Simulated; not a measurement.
# Bi2Se3: a sublattice displacement scan

The task, for Bi2Se3: measure how stiffly every Se atom is held.

Method: DFT PBEsol, scalar-relativistic, plane waves, PAW.

## 1. The structure to begin with

Symmetry: R-3m, No. 166, trigonal system. Conventional cell: a = 4.143 Å, b = 4.143 Å, c = 28.636 Å, α = 90.00°, β = 90.00°, γ = 120.00°. Bi (site symmetry 3m) is surrounded by 6 Se at 2.85 to 3.07 Å. Around Se (site symmetry -3m) lie 6 Bi at 3.07 Å. Se (site symmetry 3m) has 3 Bi at 2.85 Å in its first shell of neighbours.

Coordinates:

```cif
data_structure
_symmetry_space_group_name_H-M 'R-3m:H'
_symmetry_Int_Tables_number 166
_cell_length_a 4.1430
_cell_length_b 4.1430
_cell_length_c 28.6360
_cell_angle_alpha 90.000
_cell_angle_beta 90.000
_cell_angle_gamma 120.000
_cell_volume 425.67
loop_
_atom_site_label
_atom_site_type_symbol
_atom_site_symmetry_multiplicity
_atom_site_Wyckoff_symbol
_atom_site_fract_x
_atom_site_fract_y
_atom_site_fract_z
_atom_site_occupancy
Bi1 Bi 6 c 0.66667 0.33333 0.73413 1
Se1 Se 3 a 0.00000 0.00000 0.00000 1
Se2 Se 6 c 0.33333 0.66667 0.87837 1
```

The cell is taken as given, not relaxed at this level.

## 2. The reference cell

The reference gives a free energy of -40758.5112 eV, pressure -0.31 GPa, largest force 0.152 eV/Å and gap on the mesh 0.13 eV. It was computed beforehand with the settings of the runs below.

## 3. Setting up a sublattice displacement scan

Every Se atom is moved by x along the Cartesian unit vector (-0.674, -0.389, 0.628); the cell and all other atoms stay fixed. Forces below are components along that vector, summed over the moved atoms.

## 4. At x = -0.100 Å

The input, input.yaml:

```yaml
crystal:
  lattice:
    - [2.0714992968, 1.1959806766, 9.54533]
    - [-2.0714992968, 1.1959806766, 9.54533]
    - [0.0, -2.3919613533, 9.54533]
  atoms:
    - { symbol: Bi, position: [0.4008, 0.4008, 0.4008] }
    - { symbol: Bi, position: [0.5992, 0.5992, 0.5992] }
    - { symbol: Se, position: [0.0194878476, -0.0130352625, -0.0130352625] }
    - { symbol: Se, position: [0.2311878476, 0.1986647375, 0.1986647375] }
    - { symbol: Se, position: [0.8077878476, 0.7752647375, 0.7752647375] }
basis:
  ecutwfc: 420
kpoints:
  mp_grid: { grid: [12, 12, 12] }
hamiltonian:
  xc: pbesol
scf:
  occupations: { method: gaussian, width: 0.03 }
output:
  forces: true
  stress: true
  eigenvalues: true
```

The run is started by

```bash
dft run input.yaml --threads 1 --pin off --max-ram 2560MiB --backend cpu --events-out ev --progress --plain --runs-dir out
```

Standard output:

```text
Warning: RAYON_NUM_THREADS=1 ignored (pool sized by the plan → 1); use --threads N
basis.fft_grid_basis auto: the FFT boxes are laid along the combinations [[1, 0, -1], [0, 1, -1], [0, 0, 1]] of the cell's own vectors, 4.143, 4.143 and 9.840 Å long. The dense box has 30×30×72 points. Along the cell's own vectors, as sized, it would have 72×72×72, 5.76 times as many. Of the 2 symmetry operations that the crystal satisfies within crystal.symmetry.tolerance (time reversal apart; of a slab, those that keep its plane) the dense box along the cell's own vectors carries 2, and the one as laid loses 1 of those. basis.fft_grid_basis: typed keeps the cell's own vectors: state it where this run's energies or levels are differenced outside the engine with another run's, or held beside a run that keeps those vectors.
Engine: dft, x86_64-unknown-linux-gnu
Pseudopotentials: kind: paw
Pseudopotential: Bi, paw, valence charge 15, recommended cutoff 420 eV (normal), Bi.paw
Pseudopotential: Se, paw, valence charge 16, recommended cutoff 420 eV (normal), Se.paw
Functional definition: PBEsol
  exchange = pbesol_x
  correlation = pbesol_c
Crystal: 5 atoms, lattice volume = 141.890 Å³
Basis set: ecut = 420 eV, 2743 PW (Γ), FFT grids on a1−a3, a2−a3, a3, exchange–correlation on 60×60×144 points (8 copies of the dense FFT grid, shifted against one another)
Bands: 47, of which v1, the nominal top of the filled ones, is band 39 counted from 1 (38 counted from 0)
Symmetry: 2 space group operations
Space group: Cm (ITA 8), of the structure as read, at distance tolerance 5.2e-5 Å
k-points: 476 of 1728 (time reversal used)
Non-local potential: Bi, projectors of the file, l = 0: 2, l = 1: 2, l = 2: 2, l = 3: 2
Non-local potential: Se, projectors of the file, l = 0: 2, l = 1: 2, l = 2: 3, l = 3: 1
PAW form: soft (Blöchl's): semilocal exchange-correlation on the pseudo side does not see the compensation charge
PAW frozen core: Bi, regenerated for the run's functional, and the local potential with it (the file was generated under x = pbe(κ = 0.804, μ = 0.2195149727645171), c = pbe(β = 0.06672455060314922))
PAW frozen core: Se, regenerated for the run's functional, and the local potential with it (the file was generated under x = pbe(κ = 0.804, μ = 0.2195149727645171), c = pbe(β = 0.06672455060314922))
PAW one-centre angular grid: Bi, 590 points (default); XC on 64 Gauss nodes
PAW one-centre angular grid: Se, 590 points (default); XC on 64 Gauss nodes
Initial density: superposition of atomic densities (neutral atoms: chi_scale 0, normalization atom), corrected by the library's trained network
Initial wavefunctions: pseudopotential atomic-orbital guess
Functional: x = pbesol(κ = 0.804, μ = 0.12345679012345678), c = pbesol(β = 0.046)
SCF iter   1: F=—  HF=-40758.479214 eV  |F-HF|=—  |Δ(HF+E_count)|=         —  Δρ=3.02e-3  dr2=3.32e-2  ethr=1.77e-3  ⟨swp⟩=8.0  Hψ=89952  notcnv=0  defer=60
preconditioner: auto → Resta (q_TF=auto, 2.469 Å⁻¹)  ε∞=4.1  [insulator: Δε(μ)=0.319 eV  Ē_g=9.320 eV  σ=0.030 eV  W_gap=1.00  n_scr=36 (ndim 8)  ℏωp=16.5 eV  f_vac=0.032  D(μ)=0.00/eV (n_scr^D=0)  ε∞_Penn≈4.1]
SCF iter   2: F=—  HF=-40758.470760 eV  |F-HF|=—  |Δ(HF+E_count)|=   8.45e-3  Δρ=1.25e-3  dr2=4.10e-3  ethr=4.26e-5  ⟨swp⟩=2.7  Hψ=38289  notcnv=0  defer=709
SCF iter   3: F=—  HF=-40758.470285 eV  |F-HF|=—  |Δ(HF+E_count)|=   4.74e-4  Δρ=6.54e-4  dr2=9.57e-4  ethr=5.25e-6  ⟨swp⟩=2.0  Hψ=26578  notcnv=0  defer=233
automatic band count: iteration 3 solves 46 bands in place of 47: the levels show a gap, and the empty bands left out lie too high to hold charge; the band table lists the bands solved (type scf.n_extra_bands for more)
SCF iter   4: F=—  HF=-40758.470249 eV  |F-HF|=—  |Δ(HF+E_count)|=   3.66e-5  Δρ=2.49e-4  dr2=1.10e-4  ethr=1.23e-6  ⟨swp⟩=2.9  Hψ=37818  notcnv=0  defer=233
SCF iter   5: F=—  HF=-40758.470274 eV  |F-HF|=—  |Δ(HF+E_count)|=   2.57e-5  Δρ=9.16e-5  dr2=1.28e-5  ethr=1.42e-7  ⟨swp⟩=2.0  Hψ=25803  notcnv=0  defer=233
SCF iter   6: F=—  HF=-40758.470277 eV  |F-HF|=—  |Δ(HF+E_count)|=   2.77e-6  Δρ=2.06e-5  dr2=8.77e-7  ethr=1.64e-8  ⟨swp⟩=2.0  Hψ=40002  notcnv=0  defer=233
SCF iter   7: F=—  HF=-40758.470278 eV  |F-HF|=—  |Δ(HF+E_count)|=   5.31e-7  Δρ=1.02e-5  dr2=2.03e-7  ethr=1.12e-9  ⟨swp⟩=2.0  Hψ=40227  notcnv=0  defer=233
SCF iter   8: F=-40758.470278 eV  HF=-40758.470278 eV  |F-HF|=4.55e-9  |Δ(HF+E_count)|=   1.83e-7  Δρ=3.35e-6  dr2=2.79e-8  ethr=1.28e-10  ⟨swp⟩=7.2  Hψ=87165  notcnv=0
SCF 1 converged in 8 iterations: F = -40758.470278 eV  dr2 = 2.79e-8
SCF converged after 8 iterations
Free energy (F): -40758.470278 eV
Harris-Foulkes:  -40758.470278 eV  (|F-HF|=4.55e-9)
Internal energy: -40758.470278 eV  (E = F + TS)
E sigma→0 (E₀):  -40758.470278 eV
Fermi energy:    9.006438 eV
--- Per-component energies (eV) ---
  E_band       = -1350.893334
  E_kinetic    = 957.621253
  E_local      = -10375.258446  (includes V_loc(G=0)·N_el)
  E_nonlocal   = -650.130019
  E_hartree    = 4610.548030
  E_xc         = -611.541126
  E_vxc        = -583.450317  (∫ρ·V_xc dr)
  E_paw        = -26621.651055  (= ΣΔE_a)
  E_vpaw       = 79.228089  (= ΣTr[D̂ρ^β])
  E_aug_tail   = -0.002707  (compensation charges beyond the density's cutoff)
  E_ewald      = -8071.261063
  E_core_change = 3.204856  (= ΣΔE_core)
  E_smearing   = -0.000000  (= −TS)
  E_closure    = 0.000000  (closes the sum)
  Σ components = -40758.470278   (vs F -40758.470278, Δ=0.00e0)
--- Forces (eV/Å), atoms counted from 1 ---
  atom   1  Bi     0.18523010     0.10694265    -0.59860283
  atom   2  Bi     0.12644709     0.07300426    -0.27988381
  atom   3  Se    -0.03123341    -0.01803262     0.22583193
  atom   4  Se    -0.09585408    -0.05534138     0.24426791
  atom   5  Se    -0.18459060    -0.10657343     0.40844256
  max |Σ_I F_I| component: 5.58e-5 eV/Å
--- Stress (GPa, compression-positive) ---
       -0.015772       0.184334      -0.220848
        0.184334      -0.228623      -0.127506
       -0.220848      -0.127506      -0.183223
  P = ⅓ Tr σ = -0.1425 GPa (-1.425 kbar)
--- Band table (eV; the first three rows and the last of 476) ---
  k-point 0: bands = ["-38.6614", "-38.6565", "-38.6473", "-38.6318", "-38.6293", "-38.3965", "-38.3885", "-38.3882", "-38.3679", "-38.3661", "-38.3580", "-38.3580", "-38.3498", "-38.3471", "-38.3438", "-14.1899", "-14.1874", "-14.1747", "-14.1637", "-14.1633", "-14.0324", "-14.0313", "-14.0185", "-14.0085", "-14.0080", "-5.5798", "-4.7962", "-3.8936", "-0.5993", "0.1646", "6.6905", "6.7324", "6.8445", "6.9994", "7.1332", "7.2112", "7.7258", "7.8321", "8.8378", "9.1751", "10.2619", "10.3405", "11.0026", "11.6160", "11.6448", "14.6705"]
  k-point 1: bands = ["-38.6614", "-38.6565", "-38.6473", "-38.6318", "-38.6293", "-38.3965", "-38.3885", "-38.3882", "-38.3679", "-38.3661", "-38.3580", "-38.3579", "-38.3498", "-38.3471", "-38.3438", "-14.1898", "-14.1871", "-14.1737", "-14.1644", "-14.1634", "-14.0326", "-14.0303", "-14.0175", "-14.0091", "-14.0084", "-5.5167", "-4.7420", "-3.8552", "-0.6386", "0.0924", "6.1230", "6.3229", "6.6305", "7.0467", "7.2347", "7.3924", "7.6690", "7.7531", "8.5122", "9.6466", "10.4816", "10.5751", "11.2462", "11.4794", "11.6381", "14.5962"]
  k-point 2: bands = ["-38.6614", "-38.6565", "-38.6473", "-38.6318", "-38.6293", "-38.3965", "-38.3885", "-38.3882", "-38.3679", "-38.3661", "-38.3580", "-38.3579", "-38.3498", "-38.3471", "-38.3438", "-14.1928", "-14.1836", "-14.1707", "-14.1665", "-14.1627", "-14.0352", "-14.0262", "-14.0156", "-14.0110", "-14.0079", "-5.3303", "-4.5850", "-3.7473", "-0.7733", "-0.1196", "5.4681", "5.7145", "6.2362", "6.3358", "6.9683", "7.5998", "7.6648", "7.8693", "8.2683", "10.2282", "10.6321", "11.0082", "11.1115", "11.6738", "12.2823", "13.9839"]
  k-point 475: bands = ["-38.6614", "-38.6565", "-38.6473", "-38.6318", "-38.6293", "-38.3965", "-38.3885", "-38.3882", "-38.3679", "-38.3661", "-38.3580", "-38.3580", "-38.3498", "-38.3471", "-38.3438", "-14.1898", "-14.1874", "-14.1747", "-14.1637", "-14.1633", "-14.0324", "-14.0313", "-14.0185", "-14.0085", "-14.0080", "-5.4615", "-5.0812", "-3.6087", "-1.0438", "0.5425", "6.2277", "6.7488", "6.9355", "7.2852", "7.3260", "7.3322", "7.5514", "7.7247", "8.4642", "9.5335", "10.5570", "10.6434", "10.9338", "11.2914", "11.3109", "14.6429"]
```

Run time: 4 min. Hardware: 1 thread of Intel Xeon Platinum 8488C (Sapphire Rapids), shared host; peak memory 2 GiB.

## 5. At x = 0.075 Å

input.yaml, as its differences from that of step 4:

```diff
@@ -8,5 +8,5 @@
     - { symbol: Bi, position: [0.5992, 0.5992, 0.5992] }
-    - { symbol: Se, position: [0.0194878476, -0.0130352625, -0.0130352625] }
-    - { symbol: Se, position: [0.2311878476, 0.1986647375, 0.1986647375] }
-    - { symbol: Se, position: [0.8077878476, 0.7752647375, 0.7752647375] }
+    - { symbol: Se, position: [-0.0146158857, 0.0097764469, 0.0097764469] }
+    - { symbol: Se, position: [0.1970841143, 0.2214764469, 0.2214764469] }
+    - { symbol: Se, position: [0.7736841143, 0.7980764469, 0.7980764469] }
 basis:
```

The run is started by

```bash
dft run input.yaml --threads 1 --pin off --max-ram 2560MiB --backend cpu --events-out ev --progress --plain --runs-dir out
```

Standard output:

```text
Warning: RAYON_NUM_THREADS=1 ignored (pool sized by the plan → 1); use --threads N
basis.fft_grid_basis auto: the FFT boxes are laid along the combinations [[1, 0, -1], [0, 1, -1], [0, 0, 1]] of the cell's own vectors, 4.143, 4.143 and 9.840 Å long. The dense box has 30×30×72 points. Along the cell's own vectors, as sized, it would have 72×72×72, 5.76 times as many. Of the 2 symmetry operations that the crystal satisfies within crystal.symmetry.tolerance (time reversal apart; of a slab, those that keep its plane) the dense box along the cell's own vectors carries 2, and the one as laid loses 1 of those. basis.fft_grid_basis: typed keeps the cell's own vectors: state it where this run's energies or levels are differenced outside the engine with another run's, or held beside a run that keeps those vectors.
Engine: dft, x86_64-unknown-linux-gnu
Pseudopotentials: kind: paw
Pseudopotential: Bi, paw, valence charge 15, recommended cutoff 420 eV (normal), Bi.paw
Pseudopotential: Se, paw, valence charge 16, recommended cutoff 420 eV (normal), Se.paw
Functional definition: PBEsol
  exchange = pbesol_x
  correlation = pbesol_c
Crystal: 5 atoms, lattice volume = 141.890 Å³
Basis set: ecut = 420 eV, 2743 PW (Γ), FFT grids on a1−a3, a2−a3, a3, exchange–correlation on 60×60×144 points (8 copies of the dense FFT grid, shifted against one another)
Bands: 47, of which v1, the nominal top of the filled ones, is band 39 counted from 1 (38 counted from 0)
Symmetry: 2 space group operations
Space group: Cm (ITA 8), of the structure as read, at distance tolerance 5.2e-5 Å
k-points: 476 of 1728 (time reversal used)
Non-local potential: Bi, projectors of the file, l = 0: 2, l = 1: 2, l = 2: 2, l = 3: 2
Non-local potential: Se, projectors of the file, l = 0: 2, l = 1: 2, l = 2: 3, l = 3: 1
PAW form: soft (Blöchl's): semilocal exchange-correlation on the pseudo side does not see the compensation charge
PAW frozen core: Bi, regenerated for the run's functional, and the local potential with it (the file was generated under x = pbe(κ = 0.804, μ = 0.2195149727645171), c = pbe(β = 0.06672455060314922))
PAW frozen core: Se, regenerated for the run's functional, and the local potential with it (the file was generated under x = pbe(κ = 0.804, μ = 0.2195149727645171), c = pbe(β = 0.06672455060314922))
PAW one-centre angular grid: Bi, 590 points (default); XC on 64 Gauss nodes
PAW one-centre angular grid: Se, 590 points (default); XC on 64 Gauss nodes
Initial density: superposition of atomic densities (neutral atoms: chi_scale 0, normalization atom), corrected by the library's trained network
Initial wavefunctions: pseudopotential atomic-orbital guess
Functional: x = pbesol(κ = 0.804, μ = 0.12345679012345678), c = pbesol(β = 0.046)
SCF iter   1: F=—  HF=-40758.497501 eV  |F-HF|=—  |Δ(HF+E_count)|=         —  Δρ=3.03e-3  dr2=3.38e-2  ethr=1.77e-3  ⟨swp⟩=7.9  Hψ=89600  notcnv=0  defer=60
preconditioner: auto → Resta (q_TF=auto, 2.469 Å⁻¹)  ε∞=4.1  [insulator: Δε(μ)=0.246 eV  Ē_g=9.317 eV  σ=0.030 eV  W_gap=1.00  n_scr=36 (ndim 8)  ℏωp=16.5 eV  f_vac=0.032  D(μ)=0.00/eV (n_scr^D=0)  ε∞_Penn≈4.1]
SCF iter   2: F=—  HF=-40758.488837 eV  |F-HF|=—  |Δ(HF+E_count)|=   8.66e-3  Δρ=1.25e-3  dr2=4.18e-3  ethr=4.33e-5  ⟨swp⟩=2.8  Hψ=38544  notcnv=0  defer=712
SCF iter   3: F=—  HF=-40758.488351 eV  |F-HF|=—  |Δ(HF+E_count)|=   4.85e-4  Δρ=6.56e-4  dr2=9.52e-4  ethr=5.36e-6  ⟨swp⟩=1.9  Hψ=26164  notcnv=0  defer=236
automatic band count: iteration 3 solves 46 bands in place of 47: the levels show a gap, and the empty bands left out lie too high to hold charge; the band table lists the bands solved (type scf.n_extra_bands for more)
SCF iter   4: F=—  HF=-40758.488314 eV  |F-HF|=—  |Δ(HF+E_count)|=   3.75e-5  Δρ=2.49e-4  dr2=1.09e-4  ethr=1.22e-6  ⟨swp⟩=2.9  Hψ=35894  notcnv=0  defer=236
SCF iter   5: F=—  HF=-40758.488339 eV  |F-HF|=—  |Δ(HF+E_count)|=   2.55e-5  Δρ=9.20e-5  dr2=1.28e-5  ethr=1.40e-7  ⟨swp⟩=2.1  Hψ=26684  notcnv=0  defer=236
SCF iter   6: F=—  HF=-40758.488343 eV  |F-HF|=—  |Δ(HF+E_count)|=   4.08e-6  Δρ=2.05e-5  dr2=8.40e-7  ethr=1.65e-8  ⟨swp⟩=2.0  Hψ=39189  notcnv=0  defer=236
SCF iter   7: F=—  HF=-40758.488344 eV  |F-HF|=—  |Δ(HF+E_count)|=   5.00e-7  Δρ=9.97e-6  dr2=1.65e-7  ethr=1.08e-9  ⟨swp⟩=2.0  Hψ=40224  notcnv=0  defer=236
SCF iter   8: F=-40758.488344 eV  HF=-40758.488344 eV  |F-HF|=1.14e-9  |Δ(HF+E_count)|=   2.18e-7  Δρ=2.55e-6  dr2=1.50e-8  ethr=1.28e-10  ⟨swp⟩=7.3  Hψ=87941  notcnv=0
SCF 1 converged in 8 iterations: F = -40758.488344 eV  dr2 = 1.50e-8
SCF converged after 8 iterations
Free energy (F): -40758.488344 eV
Harris-Foulkes:  -40758.488344 eV  (|F-HF|=1.14e-9)
Internal energy: -40758.488344 eV  (E = F + TS)
E sigma→0 (E₀):  -40758.488344 eV
Fermi energy:    9.004969 eV
--- Per-component energies (eV) ---
  E_band       = -1350.770073
  E_kinetic    = 957.539815
  E_local      = -10372.638970  (includes V_loc(G=0)·N_el)
  E_nonlocal   = -650.116707
  E_hartree    = 4609.327643
  E_xc         = -611.519954
  E_vxc        = -583.421923  (∫ρ·V_xc dr)
  E_paw        = -26621.654541  (= ΣΔE_a)
  E_vpaw       = 79.213607  (= ΣTr[D̂ρ^β])
  E_aug_tail   = -0.002709  (compensation charges beyond the density's cutoff)
  E_ewald      = -8072.627776
  E_core_change = 3.204856  (= ΣΔE_core)
  E_smearing   = -0.000000  (= −TS)
  E_closure    = 0.000000  (closes the sum)
  Σ components = -40758.488344   (vs F -40758.488344, Δ=0.00e0)
--- Forces (eV/Å), atoms counted from 1 ---
  atom   1  Bi    -0.09700389    -0.05600522     0.17098759
  atom   2  Bi    -0.13002596    -0.07507052     0.48298646
  atom   3  Se     0.02051713     0.01184557    -0.16729753
  atom   4  Se     0.12812994     0.07397585    -0.31292191
  atom   5  Se     0.07838318     0.04525455    -0.17379071
  max |Σ_I F_I| component: 3.61e-5 eV/Å
--- Stress (GPa, compression-positive) ---
       -0.155697       0.103599      -0.124085
        0.103599      -0.275322      -0.071640
       -0.124085      -0.071640      -0.221742
  P = ⅓ Tr σ = -0.2176 GPa (-2.176 kbar)
--- Band table (eV; the first three rows and the last of 476) ---
  k-point 0: bands = ["-38.6245", "-38.6209", "-38.6123", "-38.6009", "-38.5983", "-38.4027", "-38.4010", "-38.3897", "-38.3882", "-38.3863", "-38.3851", "-38.3801", "-38.3800", "-38.3498", "-38.3498", "-14.1684", "-14.1669", "-14.1542", "-14.1435", "-14.1432", "-14.0499", "-14.0494", "-14.0366", "-14.0266", "-14.0263", "-5.5562", "-4.7938", "-3.9050", "-0.6021", "0.1620", "6.7026", "6.7918", "6.8645", "7.0143", "7.1160", "7.1955", "7.7271", "7.7880", "8.8707", "9.1392", "10.2765", "10.3209", "11.0055", "11.6208", "11.6367", "14.6753"]
  k-point 1: bands = ["-38.6245", "-38.6209", "-38.6123", "-38.6009", "-38.5983", "-38.4027", "-38.4010", "-38.3897", "-38.3882", "-38.3863", "-38.3851", "-38.3801", "-38.3800", "-38.3498", "-38.3498", "-14.1685", "-14.1662", "-14.1531", "-14.1442", "-14.1433", "-14.0505", "-14.0481", "-14.0356", "-14.0273", "-14.0265", "-5.4929", "-4.7395", "-3.8668", "-0.6412", "0.0898", "6.1514", "6.3129", "6.6714", "7.0546", "7.2391", "7.4004", "7.6565", "7.7145", "8.5147", "9.6476", "10.4887", "10.5584", "11.2566", "11.4788", "11.6292", "14.5958"]
  k-point 2: bands = ["-38.6245", "-38.6208", "-38.6123", "-38.6009", "-38.5983", "-38.4027", "-38.4010", "-38.3897", "-38.3882", "-38.3863", "-38.3851", "-38.3801", "-38.3800", "-38.3498", "-38.3498", "-14.1718", "-14.1624", "-14.1502", "-14.1464", "-14.1428", "-14.0531", "-14.0439", "-14.0335", "-14.0292", "-14.0262", "-5.3057", "-4.5822", "-3.7594", "-0.7753", "-0.1226", "5.5012", "5.6977", "6.2457", "6.3535", "6.9722", "7.6090", "7.6511", "7.8544", "8.2635", "10.2357", "10.6454", "10.9987", "11.1009", "11.6707", "12.2885", "13.9712"]
  k-point 475: bands = ["-38.6245", "-38.6209", "-38.6123", "-38.6009", "-38.5983", "-38.4027", "-38.4010", "-38.3897", "-38.3882", "-38.3863", "-38.3851", "-38.3801", "-38.3800", "-38.3498", "-38.3498", "-14.1683", "-14.1669", "-14.1542", "-14.1435", "-14.1432", "-14.0499", "-14.0494", "-14.0366", "-14.0266", "-14.0263", "-5.4234", "-5.0975", "-3.6157", "-1.0467", "0.5399", "6.2302", "6.8223", "6.9397", "7.2987", "7.3182", "7.3450", "7.5537", "7.6597", "8.4610", "9.5277", "10.5792", "10.6283", "10.9365", "11.2880", "11.2984", "14.6408"]
```

It took 3.5 min on 1 thread of Intel Xeon Platinum 8488C (Sapphire Rapids), shared host; peak memory 2 GiB.

(Continued in part 2 of 2.)
